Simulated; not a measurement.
# HfO2: a test of stability by relaxation, part 2 of 3

This session takes HfO2 and sets out to disturb the structure and relax it again.

DFT r2SCAN, scalar-relativistic, plane waves, PAW. Earlier steps stand in the parts before.

### 5 Relaxation of the disturbed structure

input.yaml reads:

```yaml
crystal:
  lattice:
    - [3.4552387627, 0.1325001664, -0.3927260498]
    - [0.1325001664, 3.5113463581, -0.1311581626]
    - [-0.5712401281, -0.1907762565, 4.9680550782]
  atoms:
    - { symbol: Hf, position: [0.6958309576, 0.7979925087, 0.5056031214] }
    - { symbol: Hf, position: [-0.1023861244, 0.0203890345, -0.0415713054] }
    - { symbol: O, position: [-0.1744676355, 0.2521819879, 0.6633966823] }
    - { symbol: O, position: [0.5189735231, -0.0347180215, 0.8299566632] }
    - { symbol: O, position: [0.5047402361, 0.0061625408, 0.2990746658] }
    - { symbol: O, position: [0.057309043, 0.4579919496, 0.2435401727] }
basis:
  ecutwfc: 500
kpoints:
  mp_grid: { grid: [6, 6, 4] }
hamiltonian:
  xc: r2scan
scf:
  occupations: { method: gaussian, width: 0.05 }
output:
  forces: true
  stress: true
  eigenvalues: true
relax:
  adjacent_minimum: "off"
  f_tol: 0.01
  max_steps: 80
  cell: { stress_tol: 0.1 }
```

Run with:

```bash
$ dft run input.yaml --threads 2 --pin off --max-ram 5120MiB --backend cpu --events-out ev --progress --plain --runs-dir out
```

Output:

```text
Warning: RAYON_NUM_THREADS=2 ignored (pool sized by the plan → 2); use --threads N
Engine: dft, x86_64-unknown-linux-gnu
Pseudopotentials: kind: paw
Pseudopotential: Hf, paw, valence charge 26, recommended cutoff 500 eV (meta_gga), Hf.paw
Pseudopotential: O, paw, valence charge 6, recommended cutoff 500 eV (meta_gga), O.paw
Functional definition: r2SCAN
  parameter k0 = 0.174
  parameter k1 = 0.065
  parameter a1 = 4.9479
  exchange = r2scan_x(k0 = k0, k1 = k1, a1 = a1)
  correlation = r2scan_c
Crystal: 6 atoms, lattice volume = 59.334 Å³
Basis set: ecut = 500 eV, 1521 PW (Γ), exchange–correlation on 108×108×160 points (64 copies of the dense FFT grid, shifted against one another)
Bands: 46, of which v1, the nominal top of the filled ones, is band 38 counted from 1 (37 counted from 0)
Symmetry: 1 space group operations
Space group: P1 (ITA 1), of the structure as read, at distance tolerance 3.9e-5 Å
k-points: 76 of 144 (time reversal used)
Non-local potential: Hf, projectors of the file, l = 0: 3, l = 1: 2, l = 2: 2, l = 3: 3
Non-local potential: O, projectors of the file, l = 0: 2, l = 1: 2, l = 2: 1
PAW form: soft (Blöchl's): semilocal exchange-correlation on the pseudo side does not see the compensation charge
PAW frozen core: Hf, regenerated for the run's functional (the file was generated under x = pbe(κ = 0.804, μ = 0.2195149727645171), c = pbe(β = 0.06672455060314922))
PAW frozen core: O, regenerated for the run's functional (the file was generated under x = pbe(κ = 0.804, μ = 0.2195149727645171), c = pbe(β = 0.06672455060314922))
PAW one-centre angular grid: Hf, 974 points (default); XC on 160 Gauss nodes
PAW one-centre angular grid: O, 302 points (default); XC on 160 Gauss nodes
Initial density: superposition of atomic densities (neutral atoms: chi_scale 0, normalization atom), corrected by the library's trained network
Initial wavefunctions: pseudopotential atomic-orbital guess
Functional: x = r2scan, c = r2scan; τ floored in thin density (d = 2e-4 eV/Å³)
SCF iter   1: F=—  HF=-33717.357772 eV  |F-HF|=—  |Δ(HF+E_count)|=         —  Δρ=4.62e-2  dr2=1.18e0  dr2_τ=1.99e0  ethr=1.77e-3  ⟨swp⟩=4.2  Hψ=14201  notcnv=0  defer=19
preconditioner: auto → Resta (q_TF=auto, 2.843 Å⁻¹)  ε∞=5.0  [insulator: Δε(μ)=3.259 eV  Ē_g=20.508 eV  σ=0.050 eV  W_gap=1.00  n_scr=26 (ndim 8)  ℏωp=40.9 eV  f_vac=0.082  D(μ)=0.00/eV (n_scr^D=0)  ε∞_Penn≈5.0]
SCF iter   2: F=—  HF=-33717.993134 eV  |F-HF|=—  |Δ(HF+E_count)|=   6.35e-1  Δρ=2.42e-2  dr2=2.39e-1  dr2_τ=3.15e-2  ethr=1.56e-3  ⟨swp⟩=2.0  Hψ=6495  notcnv=0  defer=195
SCF iter   3: F=—  HF=-33718.134137 eV  |F-HF|=—  |Δ(HF+E_count)|=   1.41e-1  Δρ=1.21e-2  dr2=7.64e-2  dr2_τ=5.33e-3  ethr=3.15e-4  ⟨swp⟩=2.1  Hψ=5736  notcnv=0  defer=195
SCF iter   4: F=—  HF=-33718.162843 eV  |F-HF|=—  |Δ(HF+E_count)|=   2.87e-2  Δρ=3.45e-3  dr2=6.06e-3  dr2_τ=8.41e-4  ethr=1.01e-4  ⟨swp⟩=2.1  Hψ=6627  notcnv=0  defer=195
SCF iter   5: F=—  HF=-33718.164337 eV  |F-HF|=—  |Δ(HF+E_count)|=   1.49e-3  Δρ=1.42e-3  dr2=1.17e-3  dr2_τ=1.66e-4  ethr=7.98e-6  ⟨swp⟩=2.2  Hψ=6485  notcnv=0  defer=193
SCF iter   6: F=—  HF=-33718.164314 eV  |F-HF|=—  |Δ(HF+E_count)|=   2.35e-5  Δρ=5.71e-4  dr2=1.73e-4  dr2_τ=1.89e-5  ethr=1.54e-6  ⟨swp⟩=2.0  Hψ=6187  notcnv=0  defer=193
SCF iter   7: F=—  HF=-33718.164344 eV  |F-HF|=—  |Δ(HF+E_count)|=   3.03e-5  Δρ=3.05e-4  dr2=4.46e-5  dr2_τ=8.54e-6  ethr=2.28e-7  ⟨swp⟩=2.0  Hψ=5935  notcnv=0  defer=193
SCF iter   8: F=—  HF=-33718.164320 eV  |F-HF|=—  |Δ(HF+E_count)|=   2.41e-5  Δρ=9.31e-5  dr2=4.98e-6  dr2_τ=5.53e-7  ethr=5.87e-8  ⟨swp⟩=2.0  Hψ=6187  notcnv=0  defer=193
SCF iter   9: F=—  HF=-33718.164321 eV  |F-HF|=—  |Δ(HF+E_count)|=   1.30e-6  Δρ=5.50e-5  dr2=1.64e-6  dr2_τ=2.47e-7  ethr=6.56e-9  ⟨swp⟩=2.0  Hψ=6187  notcnv=0  defer=193
SCF iter  10: F=—  HF=-33718.164321 eV  |F-HF|=—  |Δ(HF+E_count)|=   1.90e-7  Δρ=2.98e-5  dr2=4.19e-7  dr2_τ=7.38e-8  ethr=2.16e-9  ⟨swp⟩=2.0  Hψ=6187  notcnv=0  defer=193
SCF iter  11: F=-33718.164321 eV  HF=-33718.164321 eV  |F-HF|=1.38e-9  |Δ(HF+E_count)|=   3.71e-8  Δρ=7.28e-6  dr2=3.28e-8  dr2_τ=4.96e-9  ethr=1.32e-10  ⟨swp⟩=9.9  Hψ=19129  notcnv=0
SCF 1 converged in 11 iterations: F = -33718.164321 eV  dr2 = 3.28e-8
relax step   1: F+E_penalty+E_count = -33718.16432106 eV  Δ(F+E_penalty+E_count) = +0.000e0 eV  max|allowed force component| = 6.213e1 eV/Å  Δτ_max = 0.0000 Å  P = +240.701 GPa  Ω = 59.334 Å³  (11 SCF iters, dr2 threshold 1.00e-7 eV, accepted)
[... from here on, the SCF cycles and remarks between the steps are left out ...]
relax step   2: F+E_penalty+E_count = -33742.17947992 eV  Δ(F+E_penalty+E_count) = -2.402e1 eV  max|allowed force component| = 1.414e1 eV/Å  Δτ_max = 0.1501 Å  P = +73.611 GPa  Ω = 65.185 Å³  energy of the carried Pulay correction = -1.610e-2 eV  (11 SCF iters, dr2 threshold 6.00e-7 eV, accepted)
relax step   3: F+E_penalty+E_count = -33746.91019055 eV  Δ(F+E_penalty+E_count) = -4.731e0 eV  max|allowed force component| = 6.614e0 eV/Å  Δτ_max = 0.1622 Å  P = +33.876 GPa  Ω = 69.489 Å³  energy of the carried Pulay correction = -2.701e-2 eV  (10 SCF iters, dr2 threshold 6.00e-7 eV, accepted)
relax step   4: F+E_penalty+E_count = -33748.99642909 eV  Δ(F+E_penalty+E_count) = -2.086e0 eV  max|allowed force component| = 3.275e0 eV/Å  Δτ_max = 0.1990 Å  P = +8.652 GPa  Ω = 72.291 Å³  energy of the carried Pulay correction = -3.373e-2 eV  (9 SCF iters, dr2 threshold 6.00e-7 eV, accepted)
relax step   5: F+E_penalty+E_count = -33749.99185668 eV  Δ(F+E_penalty+E_count) = -9.954e-1 eV  max|allowed force component| = 2.411e0 eV/Å  Δτ_max = 0.2000 Å  P = -1.030 GPa  Ω = 71.143 Å³  energy of the carried Pulay correction = -3.101e-2 eV  (8 SCF iters, dr2 threshold 6.00e-7 eV, accepted)
relax step   6: F+E_penalty+E_count = -33750.78615884 eV  Δ(F+E_penalty+E_count) = -7.943e-1 eV  max|allowed force component| = 1.787e0 eV/Å  Δτ_max = 0.2000 Å  P = -5.497 GPa  Ω = 69.383 Å³  energy of the carried Pulay correction = -2.675e-2 eV  (8 SCF iters, dr2 threshold 6.00e-7 eV, accepted)
relax step   7: F+E_penalty+E_count = -33751.37569003 eV  Δ(F+E_penalty+E_count) = -5.895e-1 eV  max|allowed force component| = 6.555e-1 eV/Å  Δτ_max = 0.1484 Å  P = -2.253 GPa  Ω = 65.830 Å³  energy of the carried Pulay correction = -1.778e-2 eV  (8 SCF iters, dr2 threshold 6.00e-7 eV, accepted)
relax step   8: F+E_penalty+E_count = -33751.61356925 eV  Δ(F+E_penalty+E_count) = -2.379e-1 eV  max|allowed force component| = 4.253e-1 eV/Å  Δτ_max = 0.2000 Å  P = +1.475 GPa  Ω = 64.260 Å³  energy of the carried Pulay correction = -1.365e-2 eV  (8 SCF iters, dr2 threshold 6.00e-7 eV, accepted)
relax step   9: F+E_penalty+E_count = -33751.88129664 eV  Δ(F+E_penalty+E_count) = -2.677e-1 eV  max|allowed force component| = 4.834e-1 eV/Å  Δτ_max = 0.1113 Å  P = +3.588 GPa  Ω = 65.464 Å³  energy of the carried Pulay correction = -1.683e-2 eV  (8 SCF iters, dr2 threshold 6.00e-7 eV, accepted)
relax step  10: F+E_penalty+E_count = -33752.12588738 eV  Δ(F+E_penalty+E_count) = -2.446e-1 eV  max|allowed force component| = 5.258e-1 eV/Å  Δτ_max = 0.0800 Å  P = +2.439 GPa  Ω = 67.336 Å³  energy of the carried Pulay correction = -2.164e-2 eV  (8 SCF iters, dr2 threshold 6.00e-7 eV, accepted)
relax step  11: F+E_penalty+E_count = -33752.40371744 eV  Δ(F+E_penalty+E_count) = -2.778e-1 eV  max|allowed force component| = 3.959e-1 eV/Å  Δτ_max = 0.0647 Å  P = -0.481 GPa  Ω = 69.049 Å³  energy of the carried Pulay correction = -2.593e-2 eV  (8 SCF iters, dr2 threshold 6.00e-7 eV, accepted)
relax step  12: F+E_penalty+E_count = -33752.60453661 eV  Δ(F+E_penalty+E_count) = -2.008e-1 eV  max|allowed force component| = 1.659e-1 eV/Å  Δτ_max = 0.0665 Å  P = +0.009 GPa  Ω = 69.334 Å³  energy of the carried Pulay correction = -2.663e-2 eV  (8 SCF iters, dr2 threshold 6.00e-7 eV, accepted)
relax step  13: F+E_penalty+E_count = -33752.62678518 eV  Δ(F+E_penalty+E_count) = -2.225e-2 eV  max|allowed force component| = 4.347e-2 eV/Å  Δτ_max = 0.0441 Å  P = -0.285 GPa  Ω = 69.196 Å³  energy of the carried Pulay correction = -2.629e-2 eV  (7 SCF iters, dr2 threshold 6.00e-7 eV, accepted)
relax step  14: F+E_penalty+E_count = -33752.62864973 eV  Δ(F+E_penalty+E_count) = -1.865e-3 eV  max|allowed force component| = 2.457e-2 eV/Å  Δτ_max = 0.0135 Å  P = +0.211 GPa  Ω = 69.236 Å³  energy of the carried Pulay correction = -2.639e-2 eV  (6 SCF iters, dr2 threshold 6.00e-7 eV, accepted)
relax step  15: F+E_penalty+E_count = -33752.62857558 eV  Δ(F+E_penalty+E_count) = +7.416e-5 eV  max|allowed force component| = 9.089e-3 eV/Å  Δτ_max = 0.0009 Å  P = -0.012 GPa  Ω = 69.295 Å³  energy of the carried Pulay correction = -2.653e-2 eV  (5 SCF iters, dr2 threshold 2.08e-7 eV, accepted)
relax step  16: F+E_penalty+E_count = -33752.68690785 eV  Δ(F+E_penalty+E_count) = -5.833e-2 eV  max|allowed force component| = 8.292e-3 eV/Å  Δτ_max = 0.0000 Å  P = +0.832 GPa  Ω = 69.295 Å³  stress off target by 2.67e0 GPa  SCF on the basis re-selected at this cell (its energy is not comparable with the rows above)  (8 SCF iters)
relax step  17: F+E_penalty+E_count = -33752.69516989 eV  Δ(F+E_penalty+E_count) = -8.262e-3 eV  max|allowed force component| = 2.353e-2 eV/Å  Δτ_max = 0.0117 Å  P = +0.132 GPa  Ω = 69.448 Å³  energy of the carried Pulay correction = -8.149e-5 eV  (6 SCF iters, dr2 threshold 6.00e-7 eV, accepted)
relax step  18: F+E_penalty+E_count = -33752.69562031 eV  Δ(F+E_penalty+E_count) = -4.504e-4 eV  max|allowed force component| = 4.330e-3 eV/Å  Δτ_max = 0.0046 Å  P = +0.041 GPa  Ω = 69.472 Å³  energy of the carried Pulay correction = -9.452e-5 eV  (5 SCF iters, dr2 threshold 5.13e-7 eV, accepted)
relax step  19: F+E_penalty+E_count = -33752.69568014 eV  Δ(F+E_penalty+E_count) = -5.983e-5 eV  max|allowed force component| = 4.103e-3 eV/Å  Δτ_max = 0.0000 Å  P = +0.039 GPa  Ω = 69.472 Å³  stress off target by 8.70e-2 GPa  SCF on the basis re-selected at this cell (its energy is not comparable with the rows above)  (5 SCF iters)
basis re-selected at this cell: Δ(F+E_penalty+E_count) = -5.983e-5 eV, ΔP = -0.002 GPa vs the last step (what re-selecting the basis moved, of the pressure what is left beyond the Pulay correction that the steps carried, after the strain that the cell walked since its last selection, with what the two solves' SCF thresholds leave and, on support functions, any second-order correction that the steps lacked; it is no measure of the basis error at this ecutwfc). This SCF's stress stands 8.70e-2 GPa from its target on what of the cell is left free (relax.cell.stress_tol is 1.00e-1 GPa) and its largest allowed force component is 4.10e-3 eV/Å (relax.f_tol is 1.00e-2 eV/Å): within both
SCF converged after 5 iterations
Free energy (F): -33752.695680 eV
Harris-Foulkes:  -33752.695680 eV  (|F-HF|=5.82e-11)
Internal energy: -33752.695680 eV  (E = F + TS)
E sigma→0 (E₀):  -33752.695680 eV
Fermi energy:    16.134913 eV
--- Per-component energies (eV) ---
  E_band       = -54.905507
  E_kinetic    = 1550.388788
  E_local      = -12335.444149  (includes V_loc(G=0)·N_el)
  E_nonlocal   = -2304.419684
  E_hartree    = 5645.981730
  E_xc         = -862.057131
  E_vxc        = -1010.965852  (∫ρ·V_xc dr)
  E_paw        = -14543.788358  (= ΣΔE_a)
  E_vpaw       = 2698.023028  (= ΣTr[D̂ρ^β])
  E_aug_tail   = 0.004073  (compensation charges beyond the density's cutoff)
  E_vtau       = 55.544459  (kinetic-family band-sum trace: ∫τ·v_τ [+ j·A + Jᵃ·Aᵃ] dr)
  E_ewald      = -10903.876230
  E_core_change = 0.515280  (= ΣΔE_core)
  E_smearing   = -0.000000  (= −TS)
  E_closure    = 0.000000  (closes the sum)
  Σ components = -33752.695680   (vs F -33752.695680, Δ=0.00e0)
--- Forces (eV/Å), atoms counted from 1 ---
  atom   1  Hf     0.00060016    -0.00033676     0.00410331
  atom   2  Hf    -0.00055663     0.00019721    -0.00407026
  atom   3  O      0.00060716     0.00088347    -0.00403826
  atom   4  O     -0.00066543    -0.00065238     0.00400027
  atom   5  O     -0.00273029     0.00007100     0.00102331
  atom   6  O      0.00274531    -0.00016234    -0.00101848
  max |Σ_I F_I| component: 2.74e-7 eV/Å
--- Stress (GPa, compression-positive) ---
        0.033194      -0.000464      -0.027612
       -0.000461       0.011545       0.000129
       -0.027613       0.000131       0.072811
  P = ⅓ Tr σ = 0.0392 GPa (0.392 kbar)
--- Band table (eV; the first three rows and the last of 76) ---
  k-point 0: bands = ["-48.2003", "-48.1762", "-16.6645", "-16.2343", "-16.2129", "-16.2028", "-16.0742", "-16.0729", "-5.3652", "-3.9264", "-3.4740", "-3.4167", "3.4417", "3.4563", "3.4572", "3.4578", "3.4725", "3.4756", "3.4818", "3.4834", "3.4863", "3.4927", "3.5069", "3.5128", "3.5194", "3.5995", "8.8205", "9.0329", "9.2119", "9.3227", "10.5304", "11.1427", "11.7235", "12.1988", "12.8075", "12.8702", "13.0199", "13.3999", "18.8700", "19.2819", "20.2072", "20.5301", "20.6361", "21.6210", "22.2958", "23.3574"]
[... 3 lines left out ...]
--- Relaxed structure (17 steps of the walk, 17 accepted, 2 SCFs on fresh bases) ---
  F+E_penalty+E_count = -33752.69568014 eV   max|allowed force component| = 4.103e-3 eV/Å   (the final SCF, on the basis selected at the relaxed cell)
  cell:  # Å, volume = 69.4717 Å³
    - [3.7251218838734594, -0.023735160910936838, -0.8816020236739919]
    - [0.017296226710298807, 3.4575286559472738, -0.020320742665051683]
    - [-1.237343538596405, 0.039676236727135245, 5.686401906423106]
  atoms:
    - { symbol: Hf, position: [0.6494125248280901, 0.666670105056619, 0.48079876569362295] }
    - { symbol: Hf, position: [-0.1494133593926566, 0.16666218464920515, 0.019200869660778754] }
    - { symbol: O, position: [-0.09701221487933662, 0.16665112766756363, 0.6693368943172703] }
    - { symbol: O, position: [0.5970139777662473, -0.3333232262898091, 0.8306634451876111] }
    - { symbol: O, position: [0.45003437190645157, 0.16666724556284607, 0.1845386947375629] }
    - { symbol: O, position: [0.04996469967120466, 0.6666725633535747, 0.3154613304031544] }
```

It took 21 min on 2 threads of Intel Xeon at 2.50GHz (Skylake/Cascade Lake), shared host; peak memory 0.64 GiB.

Step by step:

```csv
step,E - E(step 1) (eV/cell),largest force component (eV/Å),pressure (GPa),volume (Å³)
1,0.0000,62.1321,240.70,59.33
2,-24.0152,14.1439,73.61,65.18
3,-28.7459,6.6143,33.88,69.49
4,-30.8321,3.2745,8.65,72.29
5,-31.8275,2.4108,-1.03,71.14
6,-32.6218,1.7875,-5.50,69.38
7,-33.2114,0.6555,-2.25,65.83
8,-33.4492,0.4253,1.47,64.26
9,-33.7170,0.4834,3.59,65.46
10,-33.9616,0.5258,2.44,67.34
11,-34.2394,0.3959,-0.48,69.05
12,-34.4402,0.1659,0.01,69.33
13,-34.4625,0.0435,-0.28,69.20
14,-34.4643,0.0246,0.21,69.24
15,-34.4643,0.0091,-0.01,69.30
16,-34.5226,0.0083,0.83,69.30
17,-34.5308,0.0235,0.13,69.45
18,-34.5313,0.0043,0.04,69.47
19,-34.5314,0.0041,0.04,69.47
```

Step 1 is the start. Steps 16, 19 each repeat the geometry before them on a plane-wave basis chosen anew, so the energy can jump there without any move.

|  | before | after | change |
| --- | --- | --- | --- |
| a (Å) | 3.480 | 3.828 | +10.0 % |
| b (Å) | 3.516 | 3.458 | -1.7 % |
| c (Å) | 5.004 | 5.820 | +16.3 % |
| α (°) | 94.55 | 90.00 | -4.8 % |
| β (°) | 103.11 | 115.59 | +12.1 % |
| γ (°) | 85.43 | 90.00 | +5.3 % |
| volume (Å³/atom) | 9.89 | 11.58 | +17.1 % |
| shortest distance (Å) | 1.333 | 2.053 | +54.0 % |
| space group (0.01 Å) | P1 | P2_1/m | changed |

(Part 2 of 3 ends here.)
